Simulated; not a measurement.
# K2YCuF6: symmetry broken, then relaxed, part 4 of 4

Aim: for K2YCuF6, relax the cell and break the symmetry and see whether a relaxation comes back.

DFT PBE, scalar-relativistic, plane waves, PAW.

## (12) Relaxing from there

The input, input.yaml:

```yaml
crystal:
  lattice:
    - [0.0, 4.4216843126, 4.4216843126]
    - [4.4216843126, 0.0, 4.4216843126]
    - [4.4216843126, 4.4216843126, 0.0]
  atoms:
    - { symbol: K, position: [0.7395736712, 0.7671707835, 0.752277855] }
    - { symbol: K, position: [0.2516950356, 0.2439727873, 0.2496805262] }
    - { symbol: "Y", position: [0.5126243676, 0.5032393448, 0.4895294364] }
    - { symbol: Cu, position: [0.0008475852, 0.0008515345, -0.003368004] }
    - { symbol: F, position: [0.744110817, 0.257485457, 0.2469699622] }
    - { symbol: F, position: [0.244935152, 0.2625091459, 0.746106659] }
    - { symbol: F, position: [0.2454623576, 0.7347291153, 0.759067826] }
    - { symbol: F, position: [0.2503896997, 0.7429975022, 0.2635675914] }
    - { symbol: F, position: [0.7529293, 0.2466479626, 0.7360520376] }
    - { symbol: F, position: [0.7574320141, 0.740396367, 0.2601161102] }
basis:
  ecutwfc: 420
kpoints:
  mp_grid: { grid: [6, 6, 6] }
hamiltonian:
  xc: pbe
scf:
  occupations: { method: gaussian, width: 0.05 }
output:
  forces: true
  stress: true
  eigenvalues: true
relax:
  adjacent_minimum: "off"
  f_tol: 0.01
  max_steps: 80
```

On the command line:

```bash
> dft run input.yaml --threads 2 --pin off --max-ram 5120MiB --backend cpu --events-out ev --progress --plain --runs-dir out
```

The program printed:

```text
Warning: output.stress: scf.convergence.dr2_threshold = 1e-7 eV (the SCF's general default) is looser than the 1e-9 eV advised for a printed stress (1e-10 eV for each atom of the cell: 10). What an SCF threshold leaves in a stress goes as its square root, and in the free energy as the threshold itself, and one threshold admits the most on a small cell: of the crystals measured, under no hybrid functional and no lock of the moments, on runs that ended without the residual-converged pass, on stresses that held no estimate of that error, the worst erred by over 100 MPa in a component at 1e-7 eV an atom and by under 5 at 1e-10. Every solve of this run answers to scf.convergence.dr2_threshold, and the tensor of one is reported: a single SCF on the reported geometry and on this run's grids (its basis.xc_grid and basis.ecutrho_ratio typed), with scf.convergence.dr2_threshold at 1e-9 eV or tighter, prints it and tightens no other solve. Else set scf.convergence.dr2_threshold to 1e-9 eV or tighter. The threshold is an SCF's pass mark: one that does not reach it within its budget of iterations ends unconverged, or closes short of it on a stop that the run arms, and scf.convergence.dr2_threshold's page says what that costs each kind of run
Warning: RAYON_NUM_THREADS=2 ignored (pool sized by the plan → 2); use --threads N
Engine: dft, x86_64-unknown-linux-gnu
Pseudopotentials: kind: paw
Pseudopotential: K, paw, valence charge 9, recommended cutoff 420 eV (normal), K.paw
Pseudopotential: Y, paw, valence charge 11, recommended cutoff 420 eV (normal), Y.paw
Pseudopotential: Cu, paw, valence charge 19, recommended cutoff 420 eV (normal), Cu.paw
Pseudopotential: F, paw, valence charge 7, recommended cutoff 420 eV (normal), F.paw
Functional definition: PBE
  parameter kappa = 0.804
  parameter beta = 0.06672455060314922
  exchange = pbe_x(kappa = kappa, mu = beta*pi^2/3)
  correlation = pbe_c(beta = beta)
Crystal: 10 atoms, lattice volume = 172.899 Å³
Basis set: ecut = 420 eV, 3383 PW (Γ), exchange–correlation on 90×90×90 points (8 copies of the dense FFT grid, shifted against one another)
Bands: 55, of which v1, the nominal top of the filled ones, is band 45 counted from 1 (44 counted from 0)
Symmetry: 1 space group operations
Space group: P1 (ITA 1), of the structure as read, at distance tolerance 5.6e-5 Å
k-points: 112 of 216 (time reversal used)
Non-local potential: K, projectors of the file, l = 0: 3, l = 1: 2, l = 2: 2
Non-local potential: Y, projectors of the file, l = 0: 3, l = 1: 2, l = 2: 2, l = 3: 1
Non-local potential: Cu, projectors of the file, l = 0: 3, l = 1: 2, l = 2: 3, l = 3: 1
Non-local potential: F, projectors of the file, l = 0: 2, l = 1: 2, l = 2: 1
PAW form: soft (Blöchl's): semilocal exchange-correlation on the pseudo side does not see the compensation charge
PAW one-centre angular grid: K, 110 points (default); XC on 64 Gauss nodes
PAW one-centre angular grid: Y, 590 points (default); XC on 64 Gauss nodes
PAW one-centre angular grid: Cu, 590 points (default); XC on 64 Gauss nodes
PAW one-centre angular grid: F, 110 points (default); XC on 64 Gauss nodes
Initial density: superposition of atomic densities (neutral atoms: chi_scale 0, normalization atom), corrected by the library's trained network
Initial wavefunctions: pseudopotential atomic-orbital guess
Functional: x = pbe(κ = 0.804, μ = 0.2195149727645171), c = pbe(β = 0.06672455060314922)
SCF iter   1: F=—  HF=-18411.684369 eV  |F-HF|=—  |Δ(HF+E_count)|=         —  Δρ=8.32e-3  dr2=1.22e-1  ethr=1.77e-3  ⟨swp⟩=7.7  Hψ=25004  notcnv=0  defer=25
preconditioner: auto → Resta (q_TF=auto, 2.447 Å⁻¹)  ε∞=3.7  [insulator: Δε(μ)=1.110 eV  Ē_g=15.060 eV  σ=0.050 eV  W_gap=1.00  n_scr=50 (ndim 8)  ℏωp=24.6 eV  f_vac=0.131  D(μ)=0.00/eV (n_scr^D=0)  ε∞_Penn≈3.7]
SCF iter   2: F=—  HF=-18411.668003 eV  |F-HF|=—  |Δ(HF+E_count)|=   1.64e-2  Δρ=4.83e-3  dr2=1.74e-2  ethr=1.36e-4  ⟨swp⟩=2.3  Hψ=12886  notcnv=0  defer=510
SCF iter   3: F=—  HF=-18411.657745 eV  |F-HF|=—  |Δ(HF+E_count)|=   1.03e-2  Δρ=1.90e-3  dr2=1.13e-2  ethr=1.93e-5  ⟨swp⟩=2.0  Hψ=10831  notcnv=0  defer=510
SCF iter   4: F=—  HF=-18411.654378 eV  |F-HF|=—  |Δ(HF+E_count)|=   3.37e-3  Δρ=5.61e-4  dr2=1.16e-3  ethr=1.25e-5  ⟨swp⟩=2.0  Hψ=7754  notcnv=0  defer=502
SCF iter   5: F=—  HF=-18411.654405 eV  |F-HF|=—  |Δ(HF+E_count)|=   2.67e-5  Δρ=5.56e-4  dr2=3.61e-4  ethr=1.28e-6  ⟨swp⟩=2.0  Hψ=8228  notcnv=0  defer=502
SCF iter   6: F=—  HF=-18411.654318 eV  |F-HF|=—  |Δ(HF+E_count)|=   8.67e-5  Δρ=8.24e-5  dr2=1.23e-5  ethr=4.01e-7  ⟨swp⟩=2.0  Hψ=9516  notcnv=0  defer=502
SCF iter   7: F=-18411.654322 eV  HF=-18411.654322 eV  |F-HF|=7.43e-7  |Δ(HF+E_count)|=   3.77e-6  Δρ=2.63e-5  dr2=1.83e-6  ethr=2.78e-9  ⟨swp⟩=11.1  Hψ=29081  notcnv=0
SCF 1 converged in 7 iterations: F = -18411.654322 eV  dr2 = 1.83e-6
relax step   1: F+E_penalty+E_count = -18411.65432246 eV  Δ(F+E_penalty+E_count) = +0.000e0 eV  max|allowed force component| = 9.738e-1 eV/Å  Δτ_max = 0.0000 Å  (7 SCF iters, dr2 threshold 2.50e-6 eV, accepted)
Initial density: handed on by an earlier stage of this run
Initial wavefunctions: those handed on with the density
iter 1 solved again at ethr=6.42e-4 eV; its pass at ethr=3.10e-3 eV (dr2=5.78e-1 eV) is discarded
SCF iter   1: F=—  HF=-18411.926389 eV  |F-HF|=—  |Δ(HF+E_count)|=         —  Δρ=1.65e-2  dr2=5.81e-1  ethr=6.42e-4  ⟨swp⟩=1.0  Hψ=22769  notcnv=0  defer=500
preconditioner: auto → Resta (q_TF=auto, 2.447 Å⁻¹)  ε∞=3.7  [insulator: Δε(μ)=0.645 eV  Ē_g=15.018 eV  σ=0.050 eV  W_gap=1.00  n_scr=50 (ndim 8)  ℏωp=24.6 eV  f_vac=0.138  D(μ)=0.00/eV (n_scr^D=0)  ε∞_Penn≈3.7]
SCF iter   2: F=—  HF=-18411.744904 eV  |F-HF|=—  |Δ(HF+E_count)|=   1.81e-1  Δρ=7.03e-3  dr2=1.17e-1  ethr=6.42e-4  ⟨swp⟩=2.4  Hψ=9583  notcnv=0  defer=500
SCF iter   3: F=—  HF=-18411.703284 eV  |F-HF|=—  |Δ(HF+E_count)|=   4.16e-2  Δρ=2.00e-3  dr2=6.63e-3  ethr=1.30e-4  ⟨swp⟩=3.0  Hψ=9908  notcnv=0  defer=500
SCF iter   4: F=—  HF=-18411.702421 eV  |F-HF|=—  |Δ(HF+E_count)|=   8.63e-4  Δρ=1.32e-3  dr2=2.25e-3  ethr=7.37e-6  ⟨swp⟩=2.0  Hψ=10180  notcnv=0  defer=500
SCF iter   5: F=—  HF=-18411.701966 eV  |F-HF|=—  |Δ(HF+E_count)|=   4.55e-4  Δρ=3.91e-4  dr2=1.97e-4  ethr=2.50e-6  ⟨swp⟩=2.0  Hψ=9393  notcnv=0  defer=500
SCF iter   6: F=—  HF=-18411.702075 eV  |F-HF|=—  |Δ(HF+E_count)|=   1.09e-4  Δρ=4.55e-4  dr2=2.06e-4  ethr=2.19e-7  ⟨swp⟩=2.0  Hψ=10700  notcnv=0  defer=500
SCF iter   7: F=-18411.702036 eV  HF=-18411.702031 eV  |F-HF|=4.40e-6  |Δ(HF+E_count)|=   4.32e-5  Δρ=5.32e-5  dr2=3.58e-6  ethr=6.59e-8  ⟨swp⟩=10.9  Hψ=27473  notcnv=0
SCF 2 converged in 7 iterations: F = -18411.702036 eV  dr2 = 3.58e-6
relax step   2: F+E_penalty+E_count = -18411.70203581 eV  Δ(F+E_penalty+E_count) = -4.771e-2 eV  max|allowed force component| = 2.254e-1 eV/Å  Δτ_max = 0.1855 Å  (7 SCF iters, dr2 threshold 5.93e-5 eV, accepted)
iter 1 solved again at ethr=6.29e-4 eV; its pass at ethr=3.10e-3 eV (dr2=5.66e-1 eV) is discarded
SCF iter   1: F=—  HF=-18411.966803 eV  |F-HF|=—  |Δ(HF+E_count)|=         —  Δρ=2.19e-2  dr2=5.63e-1  ethr=6.29e-4  ⟨swp⟩=1.0  Hψ=23800  notcnv=0  defer=412
preconditioner: auto → Resta (q_TF=auto, 2.447 Å⁻¹)  ε∞=3.7  [insulator: Δε(μ)=0.689 eV  Ē_g=14.993 eV  σ=0.050 eV  W_gap=1.00  n_scr=50 (ndim 8)  ℏωp=24.6 eV  f_vac=0.138  D(μ)=0.00/eV (n_scr^D=0)  ε∞_Penn≈3.7]
SCF iter   2: F=—  HF=-18411.801284 eV  |F-HF|=—  |Δ(HF+E_count)|=   1.66e-1  Δρ=9.48e-3  dr2=1.10e-1  ethr=6.26e-4  ⟨swp⟩=2.0  Hψ=9547  notcnv=0  defer=413
SCF iter   3: F=—  HF=-18411.771279 eV  |F-HF|=—  |Δ(HF+E_count)|=   3.00e-2  Δρ=3.68e-3  dr2=1.39e-2  ethr=1.23e-4  ⟨swp⟩=2.3  Hψ=9601  notcnv=0  defer=477
SCF iter   4: F=—  HF=-18411.768552 eV  |F-HF|=—  |Δ(HF+E_count)|=   2.73e-3  Δρ=1.11e-3  dr2=1.69e-3  ethr=1.54e-5  ⟨swp⟩=2.0  Hψ=10183  notcnv=0  defer=488
SCF iter   5: F=—  HF=-18411.769072 eV  |F-HF|=—  |Δ(HF+E_count)|=   5.20e-4  Δρ=1.12e-3  dr2=1.27e-3  ethr=1.87e-6  ⟨swp⟩=2.0  Hψ=10700  notcnv=0  defer=488
SCF iter   6: F=—  HF=-18411.768677 eV  |F-HF|=—  |Δ(HF+E_count)|=   3.95e-4  Δρ=1.72e-4  dr2=5.34e-5  ethr=1.41e-6  ⟨swp⟩=2.0  Hψ=10700  notcnv=0  defer=488
SCF iter   7: F=—  HF=-18411.768706 eV  |F-HF|=—  |Δ(HF+E_count)|=   2.91e-5  Δρ=6.80e-5  dr2=6.81e-6  ethr=5.93e-8  ⟨swp⟩=2.0  Hψ=8865  notcnv=0  defer=488
SCF iter   8: F=-18411.768709 eV  HF=-18411.768710 eV  |F-HF|=1.37e-6  |Δ(HF+E_count)|=   4.19e-6  Δρ=4.95e-5  dr2=2.65e-6  ethr=3.53e-9  ⟨swp⟩=11.9  Hψ=26407  notcnv=0
SCF 3 converged in 8 iterations: F = -18411.768709 eV  dr2 = 2.65e-6
relax step   3: F+E_penalty+E_count = -18411.76870908 eV  Δ(F+E_penalty+E_count) = -6.667e-2 eV  max|allowed force component| = 1.440e-1 eV/Å  Δτ_max = 0.1725 Å  (8 SCF iters, dr2 threshold 3.17e-6 eV, accepted)
[... from here on, the SCF cycles and remarks between the steps are left out ...]
relax step   4: F+E_penalty+E_count = -18411.79952132 eV  Δ(F+E_penalty+E_count) = -3.081e-2 eV  max|allowed force component| = 1.954e-1 eV/Å  Δτ_max = 0.0812 Å  (7 SCF iters, dr2 threshold 1.30e-6 eV, accepted)
relax step   5: F+E_penalty+E_count = -18411.87420129 eV  Δ(F+E_penalty+E_count) = -7.468e-2 eV  max|allowed force component| = 6.783e-2 eV/Å  Δτ_max = 0.2000 Å  (7 SCF iters, dr2 threshold 1.56e-5 eV, accepted)
relax step   6: F+E_penalty+E_count = -18411.88188136 eV  Δ(F+E_penalty+E_count) = -7.680e-3 eV  max|allowed force component| = 1.458e-2 eV/Å  Δτ_max = 0.1065 Å  (8 SCF iters, dr2 threshold 5.54e-7 eV, accepted)
relax step   7: F+E_penalty+E_count = -18411.87494570 eV  Δ(F+E_penalty+E_count) = +6.936e-3 eV  max|allowed force component| = 8.346e-2 eV/Å  Δτ_max = 0.1442 Å  (9 SCF iters, rejected (line search))
relax step   8: F+E_penalty+E_count = -18411.88282410 eV  Δ(F+E_penalty+E_count) = -9.427e-4 eV  max|allowed force component| = 3.734e-3 eV/Å  Δτ_max = 0.0364 Å  (9 SCF iters, accepted)
relax step   9: F+E_penalty+E_count = -18411.88285773 eV  Δ(F+E_penalty+E_count) = -3.364e-5 eV  max|allowed force component| = 1.086e-2 eV/Å  Δτ_max = 0.0309 Å  (8 SCF iters, accepted)
relax step  10: F+E_penalty+E_count = -18411.88291541 eV  Δ(F+E_penalty+E_count) = -5.768e-5 eV  max|allowed force component| = 8.626e-3 eV/Å  Δτ_max = 0.0109 Å  (7 SCF iters, accepted)
SCF iter   1: F=—  HF=-18411.883087 eV  |F-HF|=—  |Δ(HF+E_count)|=         —  Δρ=9.14e-4  dr2=9.29e-4  ethr=1.58e-5  ⟨swp⟩=2.0  Hψ=11137  notcnv=0  defer=534
preconditioner: auto → Resta (q_TF=auto, 2.447 Å⁻¹)  ε∞=3.7  [insulator: Δε(μ)=0.954 eV  Ē_g=15.038 eV  σ=0.050 eV  W_gap=1.00  n_scr=50 (ndim 8)  ℏωp=24.6 eV  f_vac=0.161  D(μ)=0.00/eV (n_scr^D=0)  ε∞_Penn≈3.7]
SCF iter   2: F=—  HF=-18411.882820 eV  |F-HF|=—  |Δ(HF+E_count)|=   2.67e-4  Δρ=4.11e-4  dr2=1.84e-4  ethr=1.03e-6  ⟨swp⟩=2.0  Hψ=8647  notcnv=0  defer=534
SCF iter   3: F=—  HF=-18411.882769 eV  |F-HF|=—  |Δ(HF+E_count)|=   5.07e-5  Δρ=7.42e-5  dr2=6.21e-6  ethr=2.04e-7  ⟨swp⟩=2.2  Hψ=8466  notcnv=0  defer=534
SCF iter   4: F=—  HF=-18411.882919 eV  |F-HF|=—  |Δ(HF+E_count)|=   1.50e-4  Δρ=6.36e-5  dr2=4.23e-6  ethr=6.90e-9  ⟨swp⟩=2.0  Hψ=10665  notcnv=0  defer=534
SCF iter   5: F=—  HF=-18411.882918 eV  |F-HF|=—  |Δ(HF+E_count)|=   1.02e-6  Δρ=2.13e-5  dr2=5.79e-7  ethr=4.70e-9  ⟨swp⟩=2.0  Hψ=10665  notcnv=0  defer=534
SCF iter   6: F=—  HF=-18411.882918 eV  |F-HF|=—  |Δ(HF+E_count)|=   6.95e-8  Δρ=8.62e-6  dr2=1.10e-7  ethr=1.11e-10  ⟨swp⟩=10.4  Hψ=24780  notcnv=0
SCF iter   7: F=-18411.882918 eV  HF=-18411.882918 eV  |F-HF|=1.35e-8  |Δ(HF+E_count)|=   2.48e-8  Δρ=2.97e-6  dr2=1.16e-8  ethr=1.11e-10  ⟨swp⟩=4.4  Hψ=18278  notcnv=0
SCF 11 converged in 7 iterations: F = -18411.882918 eV  dr2 = 1.16e-8
relax step  11: F+E_penalty+E_count = -18411.88291813 eV  Δ(F+E_penalty+E_count) = -2.716e-6 eV  max|allowed force component| = 7.290e-3 eV/Å  Δτ_max = 0.0101 Å  (7 SCF iters, accepted)
SCF converged after 7 iterations
Free energy (F): -18411.882918 eV
Harris-Foulkes:  -18411.882918 eV  (|F-HF|=1.35e-8)
Internal energy: -18411.882918 eV  (E = F + TS)
E sigma→0 (E₀):  -18411.882918 eV
Fermi energy:    6.815776 eV
--- Per-component energies (eV) ---
  E_band       = -1069.553375
  E_kinetic    = 2354.122400
  E_local      = -11588.021288  (includes V_loc(G=0)·N_el)
  E_nonlocal   = 935.959257
  E_hartree    = 4746.665459
  E_xc         = -1010.885758
  E_vxc        = -1255.996255  (∫ρ·V_xc dr)
  E_paw        = -7281.564168  (= ΣΔE_a)
  E_vpaw       = -1008.961835  (= ΣTr[D̂ρ^β])
  E_aug_tail   = 0.012625  (compensation charges beyond the density's cutoff)
  E_ewald      = -6568.171444
  E_smearing   = -0.000000  (= −TS)
  E_closure    = -0.000000  (closes the sum)
  Σ components = -18411.882918   (vs F -18411.882918, Δ=0.00e0)
--- Forces (eV/Å), atoms counted from 1 ---
  atom   1  K     -0.00129603     0.00455145    -0.00006115
  atom   2  K      0.00081143    -0.00506133     0.00004426
  atom   3  Y      0.00120210     0.00081795     0.00119003
  atom   4  Cu     0.00032897     0.00014312    -0.00006175
  atom   5  F     -0.00126716    -0.00303001    -0.00728963
  atom   6  F     -0.00631521    -0.00178506    -0.00000065
  atom   7  F      0.00207252     0.00279488     0.00619786
  atom   8  F     -0.00430855     0.00162446    -0.00181626
  atom   9  F      0.00331729    -0.00173934     0.00107897
  atom  10  F      0.00546456     0.00167878     0.00072404
  max |Σ_I F_I| component: 9.91e-6 eV/Å
--- Stress (GPa, compression-positive) ---
       -0.550503       0.039397       0.106214
        0.039397      -0.354321       0.096382
        0.106215       0.096381      -1.373536
  P = ⅓ Tr σ = -0.7595 GPa (-7.595 kbar)
--- Band table (eV; the first three rows and the last of 112) ---
  k-point 0: bands = ["-103.7275", "-61.2025", "-61.1941", "-61.1750", "-36.6162", "-24.4393", "-24.4241", "-18.6228", "-18.5764", "-18.5462", "-17.8456", "-17.7228", "-17.6592", "-15.7417", "-15.6394", "-15.5972", "-8.0133", "-7.9874", "-7.9260", "-7.9250", "-7.9176", "-7.8934", "-0.6342", "-0.1019", "-0.0433", "0.1606", "0.1781", "0.2180", "0.4120", "0.5231", "0.5681", "0.9661", "1.0610", "1.1143", "1.1774", "1.2630", "1.2675", "1.2807", "1.3427", "1.3530", "5.8349", "5.8481", "5.8488", "6.1504", "6.2379", "7.2912", "9.7857", "9.8442", "9.9342", "11.3308", "11.3388", "11.3808", "11.5005", "11.5696", "11.9133"]
  k-point 1: bands = ["-103.7275", "-61.2025", "-61.1941", "-61.1750", "-36.6162", "-24.4382", "-24.4250", "-18.6205", "-18.5832", "-18.5487", "-17.8371", "-17.7223", "-17.6606", "-15.7440", "-15.6399", "-15.5970", "-8.0039", "-7.9800", "-7.9283", "-7.9224", "-7.9143", "-7.8925", "-0.5608", "-0.1495", "-0.0578", "0.1619", "0.1965", "0.2323", "0.4209", "0.5320", "0.6292", "0.9547", "1.0082", "1.0477", "1.1322", "1.1633", "1.2591", "1.2835", "1.3260", "1.3430", "5.8394", "5.8551", "5.8562", "6.1721", "6.2613", "7.5534", "9.8019", "9.8276", "9.9248", "10.9342", "11.3727", "11.4864", "11.5499", "11.7830", "12.1550"]
  k-point 2: bands = ["-103.7275", "-61.2025", "-61.1941", "-61.1750", "-36.6162", "-24.4353", "-24.4276", "-18.6202", "-18.5955", "-18.5497", "-17.8263", "-17.7172", "-17.6623", "-15.7510", "-15.6396", "-15.5959", "-7.9830", "-7.9643", "-7.9371", "-7.9174", "-7.9063", "-7.8907", "-0.3721", "-0.2208", "-0.0938", "0.1133", "0.2781", "0.3136", "0.3542", "0.6404", "0.7247", "0.7578", "0.9037", "0.9210", "1.0390", "1.1236", "1.2303", "1.2426", "1.2737", "1.3352", "5.8485", "5.8683", "5.8715", "6.2159", "6.3084", "8.2132", "9.8020", "9.8373", "9.9128", "10.3147", "11.4443", "11.5844", "11.7833", "11.9667", "12.3404"]
  k-point 111: bands = ["-103.7274", "-61.2025", "-61.1941", "-61.1750", "-36.6162", "-24.4332", "-24.4295", "-18.6553", "-18.5788", "-18.5371", "-17.8215", "-17.7114", "-17.6659", "-15.7437", "-15.6495", "-15.5968", "-7.9720", "-7.9473", "-7.9362", "-7.9301", "-7.8947", "-7.8879", "-0.3192", "-0.2001", "-0.0961", "-0.0429", "0.2934", "0.3653", "0.4785", "0.5132", "0.6060", "0.7466", "0.7862", "0.8944", "1.1023", "1.1998", "1.2020", "1.2403", "1.2622", "1.3551", "5.8522", "5.8760", "5.8766", "6.2366", "6.3368", "8.7726", "9.6552", "9.8144", "9.8940", "9.9338", "11.4969", "11.5940", "11.6148", "12.3072", "12.5751"]
--- Relaxed structure (11 steps of the walk, 10 accepted, 0 SCFs on fresh bases) ---
  F+E_penalty+E_count = -18411.88291813 eV   max|allowed force component| = 7.290e-3 eV/Å
  atoms:
    - { symbol: K, position: [0.7577641561941608, 0.7377591571215594, 0.7420654184168162] }
    - { symbol: K, position: [0.2422395802990402, 0.2622274433061012, 0.25796692552234246] }
    - { symbol: Y, position: [0.49998703529167754, 0.4999788286531668, 0.49998521659154027] }
    - { symbol: Cu, position: [6.100624666916371e-6, -4.45285884502539e-5, -5.512181955355481e-5] }
    - { symbol: F, position: [0.6895749828623154, 0.3172333438524395, 0.20132310167075984] }
    - { symbol: F, position: [0.21867125873334975, 0.2893791613361157, 0.7115022412607244] }
    - { symbol: F, position: [0.31053466853270584, 0.6827812642192931, 0.7986039562616446] }
    - { symbol: F, position: [0.23630441738517433, 0.8216852135327093, 0.2863467998099577] }
    - { symbol: F, position: [0.7636451741229126, 0.17837921517755706, 0.7137208669989652] }
    - { symbol: F, position: [0.781272625953998, 0.7106209014895085, 0.28854059528680287] }
```

Wall time 18 min (2 threads of Intel Xeon at 2.50GHz (Skylake/Cascade Lake), shared host); peak memory 1.2 GiB.

Step by step:

| step | E - E(step 1) (eV/cell) | largest force component (eV/Å) |
| --- | --- | --- |
| 1 | 0.0000 | 0.9738 |
| 2 | -0.0477 | 0.2254 |
| 3 | -0.1144 | 0.1440 |
| 4 | -0.1452 | 0.1954 |
| 5 | -0.2199 | 0.0678 |
| 6 | -0.2276 | 0.0146 |
| 7 | -0.2206 | 0.0835 |
| 8 | -0.2285 | 0.0037 |
| 9 | -0.2285 | 0.0109 |
| 10 | -0.2286 | 0.0086 |
| 11 | -0.2286 | 0.0073 |

Step 1 is the start. Step 7 was tried and not accepted.

## (13) Results

What follows sums up all 4 parts.

```
                                                                                                                                                                   quantity                                                                      value
                                                                                                                                                relaxed cell (conventional)  a = 8.843 Å, b = 8.843 Å, c = 8.843 Å, α = 90.00°, β = 90.00°, γ = 90.00°
                                                                                                                                                       space group (0.01 Å)                                                            Fm-3m (No. 225)
                                                                                                                                                                     volume                                                              17.29 Å³/atom
                                                                                                    formation energy (elements from runs with the same settings, not shown)                                                              -2.88 eV/atom
                                                                                                                                                    cost of the disturbance                                                               7.4 meV/atom
                                                                                                                                  end of the relaxation, from the reference                                                             -15.5 meV/atom
                                                                                                                                                          final space group                                    P-1 (tolerance 0.05 Å; reference Fm-3m)
                                                                                    step 4, run with xc_grid 3, eigensolver.kind davidson, total_charge -1 (against step 3)                               converged, 11 SCF cycles; not a sound result
step 7, run with starting moments, hubbard.sites [{species: Y, l: d, u_eff: 4.0}], hubbard.double_counting amf, occupations.width 0.2, spin_polarized true (against step 6)                                                  out of time, 2 SCF cycles
                                                                                                             step 11, run with xc_grid 2, dispersion d3bj (against step 10)                   -139.2 meV/atom; the pressure goes from -0.3 to -1.6 GPa
```

**Reading.** Relaxation left the volume within 0.5 % of the start. It ends 15.5 meV/atom below the reference in P-1: the more symmetric structure was not the lowest nearby.
